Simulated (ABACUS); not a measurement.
## Si: single point with rSCAN

Si:

```
CELL_PARAMETERS angstrom
0.00000 2.72185 2.72185
2.72185 0.00000 2.72185
2.72185 2.72185 0.00000
ATOMIC_POSITIONS crystal
Si 0.50000 0.50000 0.50000
Si 0.75000 0.75000 0.75000
```

```yaml
Program: ABACUS 3.10.1
Task: single point
Functional: rSCAN
Potentials_or_basis: SG15 ONCV 1.2 PBE
Cutoff: 939 eV
Density_cutoff: 3755 eV
Basis: plane waves
k_mesh: 5 × 5 × 5
Occupations: fermi-dirac, width 0.05 eV
Spin: no spin polarisation
```

```json
{
  "Pressure": "1.0 GPa",
  "Band gap on the k mesh": "0.72 eV, indirect (least direct gap 2.71 eV)"
}
```

Levels at points of the mesh, in eV from the valence-band top:
```tsv
k point	band 2	band 3	band 4	band 5	band 6	band 7
(0.00, 0.00, 0.00)	0.00	0.00	0.00	2.71	2.71	2.71
```

It took 7.1 s on 4 MPI ranks on Intel(R) Xeon(R) Platinum 8488C (Sapphire Rapids), on a shared host, peak memory 0.32 GiB a rank.

Caveat: the potentials were made for another functional, which shifts forces and pressure; an odd mesh through Γ misses points on the zone boundary, where band edges often lie.
